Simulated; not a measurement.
# InSe: random displacements

This session takes InSe and sets out to see what random moves of the atoms cost.

Program: an electronic-structure code. Level of theory: DFT r2SCAN, scalar-relativistic, plane waves, PAW. These are calculated values, not measurements.

### Step 1. The structure to begin with

The structure is hexagonal, space group P-6m2 (No. 187). The conventional cell has a = 4.047 Å, b = 4.047 Å, c = 18.052 Å, α = 90.00°, β = 90.00°, γ = 120.00°. Around In (site symmetry 3m) lie 3 Se at 2.65 Å and 1 In at 2.79 Å. Around Se (site symmetry 3m) lie 3 In at 2.65 Å.

Structure file:

```
In Se
1.0
     4.04733    0.00000    0.00000
    -2.02366    3.50509    0.00000
     0.00000    0.00000   18.05206
In Se
4 4
Direct
  0.00000 0.00000 0.57739
  0.00000 0.00000 0.42261
  0.33333 0.66667 0.92261
  0.33333 0.66667 0.07739
  0.66667 0.33333 0.85300
  0.66667 0.33333 0.14700
  0.33333 0.66667 0.64702
  0.33333 0.66667 0.35298
```

It goes back to an entry of the Materials Project, which need not be the stable form.

No relaxation comes first: the listed cell is the starting point.

### Step 2. Zero of energy

Reference values: F = -44365.2189 eV; pressure -0.14 GPa; largest force 0.029 eV/Å; gap on the mesh 1.14 eV. It was computed beforehand with the settings of the runs below.

### Step 3. The scan: random displacements

All atoms are moved at random with no net shift, in some cells together with a random strain.

### Step 4. At rms move = 0.270 Å

The input, input.yaml:

```yaml
crystal:
  lattice:
    - [3.9835961375, -0.1377682391, -0.1099274084]
    - [-2.1111088637, 3.4637167822, 0.0064280135]
    - [-0.4903027544, -0.2499705961, 17.6180265449]
  atoms:
    - { symbol: In, position: [0.0043658169, 1.0128574707, 0.5877484115] }
    - { symbol: In, position: [0.0489427929, 1.0675854276, 0.4090819581] }
    - { symbol: In, position: [0.3342899575, 0.699814543, 0.915030005] }
    - { symbol: In, position: [0.2933688924, 0.7020943117, 0.0807223269] }
    - { symbol: Se, position: [0.6526391138, 0.312364195, 0.8542994445] }
    - { symbol: Se, position: [0.6929431264, 0.2985915453, 0.1392808003] }
    - { symbol: Se, position: [0.3317871889, 0.6523470605, 0.6680565743] }
    - { symbol: Se, position: [0.3083297778, 0.5876787794, 0.3457804794] }
basis:
  ecutwfc: 500
kpoints:
  mp_grid: { grid: [12, 12, 2] }
hamiltonian:
  xc: r2scan
scf:
  occupations: { method: gaussian, width: 0.05 }
output:
  forces: true
  stress: true
  eigenvalues: true
```

Launch:

```console
$ dft run input.yaml --threads 2 --pin off --max-ram 5120MiB --backend cpu --events-out ev --progress --plain --runs-dir out
```

The program printed, shortened:

```text
Warning: RAYON_NUM_THREADS=2 ignored (pool sized by the plan → 2); use --threads N
[...]
Pseudopotentials: kind: paw
Pseudopotential: In, paw, valence charge 13, recommended cutoff 500 eV (meta_gga), In.paw
Pseudopotential: Se, paw, valence charge 16, recommended cutoff 500 eV (meta_gga), Se.paw
Functional definition: r2SCAN
[...]
Crystal: 8 atoms, lattice volume = 237.732 Å³
Basis set: ecut = 500 eV, 6025 PW (Γ), exchange–correlation on 120×120×540 points (64 copies of the dense FFT grid, shifted against one another)
Bands: 70, of which v1, the nominal top of the filled ones, is band 58 counted from 1 (57 counted from 0)
Symmetry: 1 space group operations
Space group: P1 (ITA 1), of the structure as read, at distance tolerance 6.2e-5 Å
k-points: 148 of 288 (time reversal used)
[...]
SCF iter   1: F=—  HF=-44361.219356 eV  |F-HF|=—  |Δ(HF+E_count)|=         —  Δρ=5.59e-3  dr2=6.84e-2  dr2_τ=5.68e-2  ethr=1.77e-3  ⟨swp⟩=6.1  Hψ=41473  notcnv=0  defer=81
[...]
SCF iter   8: F=-44361.263808 eV  HF=-44361.263808 eV  |F-HF|=4.49e-8  |Δ(HF+E_count)|=   2.68e-8  Δρ=4.38e-6  dr2=5.61e-8  dr2_τ=2.17e-9  ethr=8.62e-11  ⟨swp⟩=8.3  Hψ=44732  notcnv=0
[...]
SCF converged after 8 iterations
Free energy (F): -44361.263808 eV
[...]
E sigma→0 (E₀):  -44361.263808 eV
Fermi energy:    7.303064 eV
[...]
--- Forces (eV/Å), atoms counted from 1 ---
  atom   1  In     0.16673219    -0.68352244    -0.45857403
  atom   2  In     0.27277037    -7.48644577     5.92117985
  atom   3  In     1.21018399    -1.68460863     2.77365032
  atom   4  In     1.91296238    -2.63213096    -4.56954144
  atom   5  Se    -1.36350516     1.58597150    -2.29206081
  atom   6  Se    -1.77266051     2.72114907     4.12813394
  atom   7  Se    -0.01248516     0.74179173    -0.61947263
  atom   8  Se    -0.41404340     7.43781998    -4.88322361
[...]
--- Stress (GPa, compression-positive) ---
        3.972764       5.027761       0.607993
        5.027761      20.764574      -4.163981
        0.607992      -4.163982       4.682828
  P = ⅓ Tr σ = 9.8067 GPa (98.067 kbar)
--- Band table (eV; the first three rows and the last of 148) ---
[...]
```

Wall time 3 min (2 threads of Intel Xeon Platinum 8259CL at 2.50GHz (Skylake/Cascade Lake), shared host); peak memory 2.4 GiB.

### Step 5. Point rms move = 0.459 Å

The input, input.yaml:

```yaml
crystal:
  lattice:
    - [4.0473293151, 0.0, 0.0]
    - [-2.0236646576, 3.5050900044, 0.0]
    - [0.0, 0.0, 18.05206491]
  atoms:
    - { symbol: In, position: [0.0086211134, 0.9452988125, 0.5881889176] }
    - { symbol: In, position: [0.0798405694, 1.001922663, 0.4367755404] }
    - { symbol: In, position: [0.3166208171, 0.6000785609, 0.9214828238] }
    - { symbol: In, position: [0.445204663, 0.8552553208, 0.0603586145] }
    - { symbol: Se, position: [0.5695433314, 0.2461396103, 0.8417974157] }
    - { symbol: Se, position: [0.6551717137, 0.3333400243, 0.150735851] }
    - { symbol: Se, position: [0.3868981217, 0.7871890867, 0.666234708] }
    - { symbol: Se, position: [0.204766337, 0.5641092549, 0.3344261289] }
basis:
  ecutwfc: 500
kpoints:
  mp_grid: { grid: [12, 12, 2] }
hamiltonian:
  xc: r2scan
scf:
  occupations: { method: gaussian, width: 0.05 }
output:
  forces: true
  stress: true
  eigenvalues: true
```

Launch:

```console
$ dft run input.yaml --threads 2 --pin off --max-ram 5120MiB --backend cpu --events-out ev --progress --plain --runs-dir out
```

The program printed, shortened:

```text
[...]
SCF converged after 10 iterations
Free energy (F): -44362.127446 eV
[...]
E sigma→0 (E₀):  -44362.127360 eV
Entropy (-TS):   -0.000172 eV (-0.021 meV/atom)
Fermi energy:    6.405706 eV
[...]
--- Forces (eV/Å), atoms counted from 1 ---
  atom   1  In    -1.63350443     0.85136716    -0.24647669
  atom   2  In    -0.13330856     0.03010828    -2.87785705
  atom   3  In    -0.66768519    -0.16534679    -1.47081694
  atom   4  In     0.07403543    -2.17421991     0.82242406
  atom   5  Se     0.70376974     0.26926653     0.75545469
  atom   6  Se    -0.13057500     2.13812606     0.03102665
  atom   7  Se     1.70205055    -1.00540431     0.42161634
  atom   8  Se     0.08521217     0.05609578     2.56463119
[...]
--- Stress (GPa, compression-positive) ---
       -0.478201      -0.311532       0.672993
       -0.311532      -0.614337       1.128045
        0.672993       1.128045      -1.261244
  P = ⅓ Tr σ = -0.7846 GPa (-7.846 kbar)
--- Band table (eV; the first three rows and the last of 148) ---
[...]
```

Run time: 3.2 min. Hardware: 2 threads of Intel Xeon Platinum 8259CL at 2.50GHz (Skylake/Cascade Lake), shared host; peak memory 2.5 GiB.

### Step 6. Point rms move = 0.049 Å

The input, input.yaml:

```yaml
crystal:
  lattice:
    - [4.08447259, 0.0084770759, -0.0227275273]
    - [-2.034894932, 3.4973039779, -0.0041727978]
    - [-0.1013702534, -0.0800170654, 17.8908160236]
  atoms:
    - { symbol: In, position: [-0.0138158445, 0.9978228978, 0.5793897089] }
    - { symbol: In, position: [0.0049793952, 0.9969696829, 0.4209225048] }
    - { symbol: In, position: [0.3377284726, 0.6730925463, 0.9239449832] }
    - { symbol: In, position: [0.3371071608, 0.6805914676, 0.0751891069] }
    - { symbol: Se, position: [0.6615847648, 0.3281982366, 0.8529182403] }
    - { symbol: Se, position: [0.6710681259, 0.3227498806, 0.1501950928] }
    - { symbol: Se, position: [0.3323302025, 0.6664104632, 0.6457209322] }
    - { symbol: Se, position: [0.3356843893, 0.6674981584, 0.3517194309] }
basis:
  ecutwfc: 500
kpoints:
  mp_grid: { grid: [12, 12, 2] }
hamiltonian:
  xc: r2scan
scf:
  occupations: { method: gaussian, width: 0.05 }
output:
  forces: true
  stress: true
  eigenvalues: true
```

Launch:

```console
$ dft run input.yaml --threads 2 --pin off --max-ram 5120MiB --backend cpu --events-out ev --progress --plain --runs-dir out
```

The program printed, shortened:

```text
[...]
SCF converged after 8 iterations
Free energy (F): -44365.111129 eV
[...]
E sigma→0 (E₀):  -44365.111129 eV
Fermi energy:    6.256856 eV
[...]
--- Forces (eV/Å), atoms counted from 1 ---
  atom   1  In     0.19322850    -0.05868729    -0.56820852
  atom   2  In    -0.06108672     0.07028813     0.22215728
  atom   3  In    -0.01262272    -0.21029430    -0.66187843
  atom   4  In     0.10224210    -0.45736048     1.06356036
  atom   5  Se     0.00603745     0.18773646     0.09564920
  atom   6  Se    -0.09570993     0.48187917    -0.50134081
  atom   7  Se    -0.14365877     0.07921129     0.43031189
  atom   8  Se     0.01156949    -0.09276358    -0.08025164
[...]
--- Stress (GPa, compression-positive) ---
       -1.092329       0.022752      -0.075511
        0.022752      -0.029801       0.471803
       -0.075511       0.471803       0.242205
  P = ⅓ Tr σ = -0.2933 GPa (-2.933 kbar)
--- Band table (eV; the first three rows and the last of 148) ---
[...]
```

Run time: 3 min. Hardware: 2 threads of Intel Xeon Platinum 8259CL at 2.50GHz (Skylake/Cascade Lake), shared host; peak memory 2.5 GiB.

### Step 7. rms move = 0.484 Å

The input, input.yaml:

```yaml
crystal:
  lattice:
    - [4.1136252855, -0.0611629332, -0.0003308729]
    - [-2.1097812967, 3.6114743236, 0.0140923771]
    - [-0.0014757729, 0.0717271272, 17.5824298782]
  atoms:
    - { symbol: In, position: [0.0881151255, 1.0040157665, 0.5911872922] }
    - { symbol: In, position: [-0.1871149515, 1.012778217, 0.4348984485] }
    - { symbol: In, position: [0.4636054331, 0.7495870438, 0.9272992779] }
    - { symbol: In, position: [0.3264213248, 0.5829011901, 0.0779210619] }
    - { symbol: Se, position: [0.7005867333, 0.4239531905, 0.8328383076] }
    - { symbol: Se, position: [0.6129395645, 0.1865996483, 0.1404705415] }
    - { symbol: Se, position: [0.3854495782, 0.730622495, 0.6554699506] }
    - { symbol: Se, position: [0.2766638588, 0.6428757821, 0.3399151198] }
basis:
  ecutwfc: 500
kpoints:
  mp_grid: { grid: [12, 12, 2] }
hamiltonian:
  xc: r2scan
scf:
  occupations: { method: gaussian, width: 0.05 }
output:
  forces: true
  stress: true
  eigenvalues: true
```

Launch:

```console
$ dft run input.yaml --threads 2 --pin off --max-ram 5120MiB --backend cpu --events-out ev --progress --plain --runs-dir out
```

The program printed, shortened:

```text
Warning: RAYON_NUM_THREADS=2 ignored (pool sized by the plan → 2); use --threads N
[...]
[... 4 set-up lines as earlier in the session ...]
[...]
Crystal: 8 atoms, lattice volume = 258.936 Å³
Basis set: ecut = 500 eV, 6593 PW (Γ), exchange–correlation on 128×128×540 points (64 copies of the dense FFT grid, shifted against one another)
Bands: 70, of which v1, the nominal top of the filled ones, is band 58 counted from 1 (57 counted from 0)
[... 1 set-up line as earlier in the session ...]
Space group: P1 (ITA 1), of the structure as read, at distance tolerance 6.4e-5 Å
k-points: 148 of 288 (time reversal used)
[...]
SCF converged after 9 iterations
Free energy (F): -44362.794673 eV
[...]
E sigma→0 (E₀):  -44362.794673 eV
Entropy (-TS):   -0.000000 eV (-0.000 meV/atom)
Fermi energy:    6.068012 eV
[...]
--- Forces (eV/Å), atoms counted from 1 ---
  atom   1  In    -2.64230788     1.48125142    -1.77270554
  atom   2  In     1.02650191     0.42446276    -1.07299358
  atom   3  In    -0.53437528     0.09466869    -2.51755577
  atom   4  In    -0.16817705    -1.71507380    -0.37930799
  atom   5  Se     0.58341099    -0.39405764     1.86766143
  atom   6  Se     0.11053964     2.02209863     1.07831443
  atom   7  Se     2.11935661    -1.54848295     1.33859336
  atom   8  Se    -0.49495442    -0.36486134     1.45794129
[...]
--- Stress (GPa, compression-positive) ---
       -0.499855      -0.806588       0.388326
       -0.806588      -0.990294       1.332518
        0.388327       1.332518      -1.639521
  P = ⅓ Tr σ = -1.0432 GPa (-10.432 kbar)
--- Band table (eV; the first three rows and the last of 148) ---
[...]
```

It took 3.1 min on 2 threads of Intel Xeon Platinum 8259CL at 2.50GHz (Skylake/Cascade Lake), shared host; peak memory 2.6 GiB.

### Step 8. Point rms move = 0.049 Å

The input, input.yaml:

```yaml
crystal:
  lattice:
    - [4.0444327089, -0.00242134, 0.0260611521]
    - [-2.0243132964, 3.4757551227, -0.041245059]
    - [0.1162390241, -0.1453114403, 18.0026159782]
  atoms:
    - { symbol: In, position: [-0.0057618654, 0.9962920647, 0.5772397087] }
    - { symbol: In, position: [0.0151851568, 1.0115920109, 0.421343229] }
    - { symbol: In, position: [0.348971722, 0.6725538885, 0.9257093348] }
    - { symbol: In, position: [0.3224185782, 0.672869482, 0.0776400718] }
    - { symbol: Se, position: [0.6607763074, 0.3214025148, 0.8529749008] }
    - { symbol: Se, position: [0.6697400391, 0.3339657804, 0.1468046079] }
    - { symbol: Se, position: [0.3234882378, 0.663203776, 0.6476350589] }
    - { symbol: Se, position: [0.3318484908, 0.6614538162, 0.3506530881] }
basis:
  ecutwfc: 500
kpoints:
  mp_grid: { grid: [12, 12, 2] }
hamiltonian:
  xc: r2scan
scf:
  occupations: { method: gaussian, width: 0.05 }
output:
  forces: true
  stress: true
  eigenvalues: true
```

Launch:

```console
$ dft run input.yaml --threads 2 --pin off --max-ram 5120MiB --backend cpu --events-out ev --progress --plain --runs-dir out
```

The program printed, shortened:

```text
[...]
SCF converged after 8 iterations
Free energy (F): -44365.148671 eV
[...]
E sigma→0 (E₀):  -44365.148671 eV
Fermi energy:    6.398121 eV
[...]
--- Forces (eV/Å), atoms counted from 1 ---
  atom   1  In    -0.00762853    -0.12605243    -0.04871994
  atom   2  In    -0.21673570    -0.24630955     0.04960305
  atom   3  In    -0.24364559    -0.22062576    -0.57935531
  atom   4  In     0.38270762    -0.22119303     0.13584684
  atom   5  Se     0.26291018     0.20065782     0.20331453
  atom   6  Se    -0.40275991     0.24135443     0.23836725
  atom   7  Se     0.00300407     0.17216388     0.02471158
  atom   8  Se     0.22214902     0.20001321    -0.02377704
[...]
--- Stress (GPa, compression-positive) ---
       -0.382238      -0.006204      -0.774026
       -0.006204       0.847658       0.138157
       -0.774026       0.138156       0.317497
  P = ⅓ Tr σ = 0.2610 GPa (2.610 kbar)
--- Band table (eV; the first three rows and the last of 148) ---
[...]
```

Run time: 2.9 min. Hardware: 2 threads of Intel Xeon Platinum 8259CL at 2.50GHz (Skylake/Cascade Lake), shared host; peak memory 2.5 GiB.

### Step 9. Point rms move = 0.436 Å

The input, input.yaml:

```yaml
crystal:
  lattice:
    - [4.0962000408, -0.0035010638, -0.0181185984]
    - [-2.0511320306, 3.4680830461, 0.01376598]
    - [-0.0808133188, 0.0242405493, 18.0638348442]
  atoms:
    - { symbol: In, position: [-0.1005062425, 0.846022469, 0.5745345017] }
    - { symbol: In, position: [0.0309448059, 1.0773403052, 0.4257906955] }
    - { symbol: In, position: [0.2727701908, 0.5255118167, 0.911240558] }
    - { symbol: In, position: [0.2486736722, 0.6755243373, 0.0858898305] }
    - { symbol: Se, position: [0.6629073731, 0.3955408672, 0.8657518315] }
    - { symbol: Se, position: [0.815901376, 0.4990561439, 0.1345715454] }
    - { symbol: Se, position: [0.3950172306, 0.6404167813, 0.6524518413] }
    - { symbol: Se, position: [0.3409582607, 0.6739206128, 0.3497691961] }
basis:
  ecutwfc: 500
kpoints:
  mp_grid: { grid: [12, 12, 2] }
hamiltonian:
  xc: r2scan
scf:
  occupations: { method: gaussian, width: 0.05 }
output:
  forces: true
  stress: true
  eigenvalues: true
```

Launch:

```console
$ dft run input.yaml --threads 2 --pin off --max-ram 5120MiB --backend cpu --events-out ev --progress --plain --runs-dir out
```

The program printed, shortened:

```text
Warning: RAYON_NUM_THREADS=2 ignored (pool sized by the plan → 2); use --threads N
[...]
[... 4 set-up lines as earlier in the session ...]
[...]
Crystal: 8 atoms, lattice volume = 256.479 Å³
Basis set: ecut = 500 eV, 6551 PW (Γ), exchange–correlation on 120×120×540 points (64 copies of the dense FFT grid, shifted against one another)
Bands: 70, of which v1, the nominal top of the filled ones, is band 58 counted from 1 (57 counted from 0)
[... 2 set-up lines as earlier in the session ...]
k-points: 148 of 288 (time reversal used)
[...]
SCF converged after 9 iterations
Free energy (F): -44353.164620 eV
[...]
E sigma→0 (E₀):  -44353.164620 eV
Entropy (-TS):   -0.000000 eV (-0.000 meV/atom)
Fermi energy:    6.505207 eV
[...]
--- Forces (eV/Å), atoms counted from 1 ---
  atom   1  In     3.02272093     1.66555433    -1.29981226
  atom   2  In     0.16129080    -1.40804435    -0.30079632
  atom   3  In    -6.32996705     3.22737622     6.18827321
  atom   4  In    26.38214887    11.10662714   -18.02264549
  atom   5  Se     6.44752294    -2.89482102    -5.32730084
  atom   6  Se   -26.49137642   -11.44461628    17.15678295
  atom   7  Se    -3.10622196    -1.45206446     1.33203648
  atom   8  Se    -0.08614883     1.19997765     0.27360410
[...]
--- Stress (GPa, compression-positive) ---
       36.036194       9.271986     -20.902680
        9.271987       5.385976      -7.412649
      -20.902682      -7.412650      11.148254
  P = ⅓ Tr σ = 17.5235 GPa (175.235 kbar)
--- Band table (eV; the first three rows and the last of 148) ---
[...]
```

Run time: 3.2 min. Hardware: 2 threads of Intel Xeon Platinum 8259CL at 2.50GHz (Skylake/Cascade Lake), shared host; peak memory 2.5 GiB.

### Step 10. Results of the scan

All points in order; energies are free energies above the reference cell:

```
rms move (Å)  ΔE (meV/atom)  largest force (eV/Å)  shortest distance (Å)  pressure (GPa)  gap on the mesh (eV)
       0.000            0.0                  0.03                   2.65            -0.1                  1.14
       0.049           13.5                  1.16                   2.61            -0.3                  1.05
       0.049            8.8                  0.67                   2.60             0.3                  1.23
       0.270          494.4                  9.55                   2.12             9.8                  0.78
       0.436         1506.8                 33.83                   1.78            17.5                  0.26
       0.459          386.4                  2.88                   2.34            -0.8                  0.07
       0.484          303.0                  3.51                   2.35            -1.0                  0.25
```

### Step 11. What came out

```
      quantity                                      value
costliest cell  1506.8 meV/atom at an rms move of 0.436 Å
```

**Reading.** The cost runs from 8.8 to 1506.8 meV/atom. Energy over the square of the rms move lies between 1.3 and 7.9 eV/Å² per atom; a harmonic solid under isotropic random moves would keep it roughly constant, while strain and close contacts change it. The gap on the mesh stays between 0.07 and 1.23 eV. Where forces pass 15 eV/Å atoms stand far too close, the PAW spheres overlap strongly and those numbers are rough.

Spin-orbit coupling is left out, though the cell holds In; it can move the gap.
